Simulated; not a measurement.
# Na2AgAsF6: normal modes, part 3 of 3

The task, for Na2AgAsF6: relax the cell and get the zone-centre phonons.

DFT PBE+D3(BJ), scalar-relativistic, plane waves, PAW. Earlier steps stand in the parts before.

**4. The reference: the undisturbed cell on the scan's mesh**

input.yaml

```yaml
crystal:
  lattice:
    - [0.0, 4.38766159, 4.38766159]
    - [4.38766159, 0.0, 4.38766159]
    - [4.38766159, 4.38766159, 0.0]
  atoms:
    - { symbol: Na, position: [0.75, 0.75, 0.75] }
    - { symbol: Na, position: [0.25, 0.25, 0.25] }
    - { symbol: Ag, position: [0.5, 0.5, 0.5] }
    - { symbol: As, position: [0.0, 0.0, 0.0] }
    - { symbol: F, position: [0.7676537798, 0.2323462202, 0.2323462202] }
    - { symbol: F, position: [0.2323462202, 0.2323462202, 0.7676537798] }
    - { symbol: F, position: [0.2323462202, 0.7676537798, 0.7676537798] }
    - { symbol: F, position: [0.2323462202, 0.7676537798, 0.2323462202] }
    - { symbol: F, position: [0.7676537798, 0.2323462202, 0.7676537798] }
    - { symbol: F, position: [0.7676537798, 0.7676537798, 0.2323462202] }
basis:
  ecutwfc: 420
kpoints:
  mp_grid: { grid: [6, 6, 6] }
hamiltonian:
  xc: pbe
  dispersion: d3bj
scf:
  occupations: { method: gaussian, width: 0.05 }
output:
  forces: true
  stress: true
  eigenvalues: true
```

Launch:

```bash
dft run input.yaml --threads 2 --pin off --max-ram 5120MiB --backend cpu --events-out ev --progress --plain --runs-dir out
```

Standard output:

```text
Warning: RAYON_NUM_THREADS=2 ignored (pool sized by the plan → 2); use --threads N
Engine: dft, x86_64-unknown-linux-gnu
Pseudopotentials: kind: paw
Pseudopotential: Na, paw, valence charge 9, recommended cutoff 420 eV (normal), Na.paw
Pseudopotential: Ag, paw, valence charge 19, recommended cutoff 420 eV (normal), Ag.paw
Pseudopotential: As, paw, valence charge 15, recommended cutoff 420 eV (normal), As.paw
Pseudopotential: F, paw, valence charge 7, recommended cutoff 420 eV (normal), F.paw
Functional definition: PBE
  parameter kappa = 0.804
  parameter beta = 0.06672455060314922
  exchange = pbe_x(kappa = kappa, mu = beta*pi^2/3)
  correlation = pbe_c(beta = beta)
Crystal: 10 atoms, lattice volume = 168.939 Å³
Basis set: ecut = 420 eV, 3287 PW (Γ), exchange–correlation on 90×90×90 points (8 copies of the dense FFT grid, shifted against one another)
Bands: 57, of which v1, the nominal top of the filled ones, is band 47 counted from 1 (46 counted from 0)
Symmetry: 48 space group operations
Space group: Fm-3m (ITA 225), of the structure as read, at distance tolerance 5.5e-5 Å
k-points: 16 of 216
Non-local potential: Na, projectors of the file, l = 0: 3, l = 1: 2, l = 2: 1
Non-local potential: Ag, projectors of the file, l = 0: 3, l = 1: 2, l = 2: 2, l = 3: 1
Non-local potential: As, projectors of the file, l = 0: 2, l = 1: 2, l = 2: 3, l = 3: 1
Non-local potential: F, projectors of the file, l = 0: 2, l = 1: 2, l = 2: 1
PAW form: soft (Blöchl's): semilocal exchange-correlation on the pseudo side does not see the compensation charge
PAW one-centre angular grid: Na, 110 points (default); XC on 64 Gauss nodes
PAW one-centre angular grid: Ag, 590 points (default); XC on 64 Gauss nodes
PAW one-centre angular grid: As, 590 points (default); XC on 64 Gauss nodes
PAW one-centre angular grid: F, 110 points (default); XC on 64 Gauss nodes
Initial density: superposition of atomic densities (neutral atoms: chi_scale 0, normalization atom), corrected by the library's trained network
Initial wavefunctions: pseudopotential atomic-orbital guess
Functional: x = pbe(κ = 0.804, μ = 0.2195149727645171), c = pbe(β = 0.06672455060314922)
SCF iter   1: F=—  HF=-20273.878476 eV  |F-HF|=—  |Δ(HF+E_count)|=         —  Δρ=1.93e-3  dr2=9.82e-3  ethr=1.77e-3  ⟨swp⟩=6.1  Hψ=3294  notcnv=0  defer=9
preconditioner: auto → Resta (q_TF=auto, 2.474 Å⁻¹)  ε∞=3.2  [insulator: Δε(μ)=1.932 eV  Ē_g=16.418 eV  σ=0.050 eV  W_gap=1.00  n_scr=50 (ndim 8)  ℏωp=24.2 eV  f_vac=0.295  D(μ)=0.00/eV (n_scr^D=0)  ε∞_Penn≈3.2]
SCF iter   2: F=—  HF=-20273.878054 eV  |F-HF|=—  |Δ(HF+E_count)|=   4.22e-4  Δρ=9.16e-4  dr2=1.28e-3  ethr=1.04e-5  ⟨swp⟩=2.0  Hψ=1424  notcnv=0  defer=33
SCF iter   3: F=—  HF=-20273.878157 eV  |F-HF|=—  |Δ(HF+E_count)|=   1.03e-4  Δρ=3.63e-4  dr2=2.87e-4  ethr=1.36e-6  ⟨swp⟩=2.4  Hψ=1602  notcnv=0  defer=22
automatic band count: iteration 3 solves 56 bands in place of 57: the levels show a gap, and the empty bands left out lie too high to hold charge; the band table lists the bands solved (type scf.n_extra_bands for more)
SCF iter   4: F=—  HF=-20273.878200 eV  |F-HF|=—  |Δ(HF+E_count)|=   4.33e-5  Δρ=1.04e-4  dr2=1.45e-5  ethr=3.05e-7  ⟨swp⟩=2.0  Hψ=1209  notcnv=0  defer=22
SCF iter   5: F=—  HF=-20273.878278 eV  |F-HF|=—  |Δ(HF+E_count)|=   7.77e-5  Δρ=4.93e-5  dr2=2.39e-6  ethr=1.55e-8  ⟨swp⟩=2.0  Hψ=1488  notcnv=0  defer=22
SCF iter   6: F=—  HF=-20273.878278 eV  |F-HF|=—  |Δ(HF+E_count)|=   8.37e-9  Δρ=1.26e-5  dr2=2.39e-7  ethr=2.54e-9  ⟨swp⟩=2.0  Hψ=1504  notcnv=0  defer=22
SCF iter   7: F=-20273.878278 eV  HF=-20273.878278 eV  |F-HF|=2.45e-8  |Δ(HF+E_count)|=   1.46e-7  Δρ=4.46e-6  dr2=2.70e-8  ethr=1.06e-10  ⟨swp⟩=8.3  Hψ=3270  notcnv=0
SCF 1 converged in 7 iterations: F = -20273.878278 eV  dr2 = 2.70e-8
SCF converged after 7 iterations
Free energy (F): -20273.878278 eV
Harris-Foulkes:  -20273.878278 eV  (|F-HF|=2.45e-8)
Internal energy: -20273.878278 eV  (E = F + TS)
E sigma→0 (E₀):  -20273.878278 eV
Fermi energy:    5.579457 eV
--- Per-component energies (eV) ---
  E_band       = -1438.286891
  E_kinetic    = 2107.550991
  E_local      = -12137.223310  (includes V_loc(G=0)·N_el)
  E_nonlocal   = 84.206345
  E_hartree    = 5094.938962
  E_xc         = -819.224843
  E_vxc        = -1025.208814  (∫ρ·V_xc dr)
  E_paw        = -7467.476279  (= ΣΔE_a)
  E_vpaw       = -657.493793  (= ΣTr[D̂ρ^β])
  E_aug_tail   = 0.012410  (compensation charges beyond the density's cutoff)
  E_ewald      = -7135.420543
  E_disp       = -1.242012  (pairwise vdW)
  E_smearing   = -0.000000  (= −TS)
  E_closure    = -0.000000  (closes the sum)
  Σ components = -20273.878278   (vs F -20273.878278, Δ=0.00e0)
--- Forces (eV/Å), atoms counted from 1 ---
  atom   1  Na     0.00000000     0.00000000     0.00000000
  atom   2  Na     0.00000000    -0.00000000     0.00000000
  atom   3  Ag     0.00000000     0.00000000     0.00000000
  atom   4  As     0.00000000    -0.00000000     0.00000000
  atom   5  F     -0.00024141    -0.00000000     0.00000000
  atom   6  F      0.00000000    -0.00000000    -0.00024141
  atom   7  F      0.00024141     0.00000000    -0.00000000
  atom   8  F      0.00000000    -0.00024141     0.00000000
  atom   9  F     -0.00000000     0.00024141    -0.00000000
  atom  10  F      0.00000000     0.00000000     0.00024141
  max |Σ_I F_I| component: 3.01e-18 eV/Å
--- Stress (GPa, compression-positive) ---
       -0.007371       0.000000      -0.000000
       -0.000000      -0.007371       0.000000
        0.000000       0.000000      -0.007371
  P = ⅓ Tr σ = -0.0074 GPa (-0.074 kbar)
--- Band table (eV; the first three rows and the last of 16) ---
  k-point 0: bands = ["-84.9166", "-48.4803", "-48.4803", "-48.4803", "-48.2096", "-48.2095", "-32.4784", "-32.4784", "-32.4643", "-32.4643", "-32.4643", "-20.1114", "-20.1114", "-20.1114", "-20.1094", "-20.1094", "-20.1094", "-19.2211", "-18.7131", "-18.7131", "-18.7131", "-18.5059", "-18.5059", "-6.8274", "-2.2622", "-2.2622", "-2.2622", "-0.9303", "-0.9303", "-0.8462", "-0.8462", "-0.8462", "0.2874", "0.2874", "0.2874", "0.3107", "0.3107", "0.3107", "0.7468", "0.7468", "0.7468", "2.0177", "2.6570", "2.6570", "2.6570", "3.6048", "3.6048", "6.6504", "8.3525", "8.3525", "8.3525", "9.6566", "10.9099", "12.0544", "12.0544", "12.0544"]
  k-point 1: bands = ["-84.9166", "-48.4803", "-48.4803", "-48.4803", "-48.2096", "-48.2095", "-32.4784", "-32.4784", "-32.4643", "-32.4643", "-32.4643", "-20.1120", "-20.1115", "-20.1115", "-20.1105", "-20.1097", "-20.1097", "-19.2067", "-18.7274", "-18.7110", "-18.7110", "-18.5078", "-18.5078", "-6.7950", "-2.3421", "-2.2757", "-2.2757", "-0.8611", "-0.8611", "-0.8162", "-0.7852", "-0.7852", "0.1002", "0.2146", "0.2146", "0.3020", "0.3020", "0.3319", "0.7008", "0.7008", "0.7230", "2.2951", "2.6653", "2.6719", "2.6719", "3.5128", "3.5128", "6.6783", "8.2535", "8.5259", "8.5259", "9.6302", "10.8654", "11.9394", "11.9394", "11.9990"]
  k-point 2: bands = ["-84.9166", "-48.4803", "-48.4803", "-48.4803", "-48.2096", "-48.2095", "-32.4784", "-32.4784", "-32.4643", "-32.4643", "-32.4643", "-20.1136", "-20.1122", "-20.1114", "-20.1114", "-20.1103", "-20.1103", "-19.1750", "-18.7590", "-18.7066", "-18.7066", "-18.5118", "-18.5118", "-6.7279", "-2.5013", "-2.3007", "-2.3007", "-0.7227", "-0.7226", "-0.7226", "-0.5957", "-0.5957", "-0.2228", "-0.0096", "-0.0096", "0.2985", "0.2985", "0.3859", "0.6074", "0.6074", "0.6653", "2.6545", "2.6969", "2.6969", "2.8207", "3.3442", "3.3442", "6.6245", "8.1667", "8.8862", "8.8862", "9.5843", "10.8074", "11.5070", "11.5070", "12.1815"]
  k-point 15: bands = ["-84.9166", "-48.4803", "-48.4803", "-48.4803", "-48.2095", "-48.2095", "-32.4784", "-32.4784", "-32.4643", "-32.4643", "-32.4643", "-20.1181", "-20.1151", "-20.1130", "-20.1104", "-20.1090", "-20.1089", "-19.1493", "-18.7282", "-18.7180", "-18.7145", "-18.5520", "-18.5079", "-6.7099", "-2.3522", "-2.1332", "-2.0883", "-1.1348", "-0.8083", "-0.7786", "-0.5394", "-0.2329", "-0.0614", "-0.0108", "0.0310", "0.0904", "0.1571", "0.2061", "0.2171", "0.4517", "0.6689", "1.9255", "2.6867", "2.7404", "2.7687", "3.4393", "4.5354", "7.6506", "7.9016", "8.2020", "9.4489", "9.6189", "9.6904", "10.4970", "11.7103", "12.1181"]
```

Run time: 2.1 s. Hardware: 2 threads of INTEL XEON PLATINUM 8581C at 2.30GHz (Emerald Rapids), shared host; peak memory 0.59 GiB.

Reference values: F = -20273.8783 eV; pressure -0.01 GPa; largest force 0.000 eV/Å; gap on the mesh 1.89 eV.

**5. Normal modes**

input.yaml: that of step 4 with these lines changed.

```diff
@@ -26,4 +26,8 @@
 output:
-  forces: true
-  stress: true
   eigenvalues: true
+phonons:
+  method: fd
+  supercell: [1, 1, 1]
+  amplitude: 0.02
+  eigenvectors: true
+  dielectric: false
```

Launch:

```bash
dft run input.yaml --threads 2 --pin off --max-ram 5120MiB --backend cpu --events-out ev --progress --plain --runs-dir out
```

Standard output (excerpt; [...] marks lines left out):

```text
Warning: RAYON_NUM_THREADS=2 ignored (pool sized by the plan → 2); use --threads N
[...]
[... 5 set-up lines as earlier in the session ...]
[...]
  Γ frequencies (cm⁻¹): -133.95 -133.95 -133.95 -123.29 -123.29 -123.29 -103.34 -103.34 -103.34 -49.95 -49.95 -49.95 0.00 0.00 0.00 86.13 86.13 86.13 183.45 183.45 183.45 194.94 194.94 194.94 304.20 304.20 304.20 335.59 335.59 478.58
  density of states and harmonic sums: on the 12×12×12 q-mesh, interpolated from the force constants of a 1×1×1 supercell (no non-analytic term)
  largest difference from the sums on the solved wave vectors: F 7.89e-1 eV, S 1.08e-3 and C_V 3.01e-4 eV/K
[...]
```

It took 44 s on 2 threads of INTEL XEON PLATINUM 8581C at 2.30GHz (Emerald Rapids), shared host; peak memory 0.88 GiB.

Wavenumbers in cm⁻¹, from the file of eigenvectors (i: imaginary; no LO–TO term): 1: 134i, 2: 134i, 3: 134i, 4: 123i, 5: 123i, 6: 123i, 7: 103i, 8: 103i, 9: 103i, 10: 50i, 11: 50i, 12: 50i, 13: 0, 14: 0, 15: 0, 16: 86, 17: 86, 18: 86, 19: 183, 20: 183, 21: 183, 22: 195, 23: 195, 24: 195, 25: 304, 26: 304, 27: 304, 28: 336, 29: 336, 30: 479. Three modes near zero are the rigid translations.

**6. What came out**

What follows sums up all 3 parts. Changes of volume or cell count from the first structure of part 1.

| quantity | value |
| --- | --- |
| relaxed cell (conventional) | a = 8.775 Å, b = 8.775 Å, c = 8.775 Å, α = 90.00°, β = 90.00°, γ = 90.00° |
| space group (0.01 Å) | Fm-3m (No. 225) |
| volume | 16.89 Å³/atom |
| modes | 30 from 134i to 479 cm⁻¹ |

In words: The cell shrank by 2.1 % in volume on relaxing. 12 modes are unstable at this geometry, the strongest at 134i cm⁻¹.
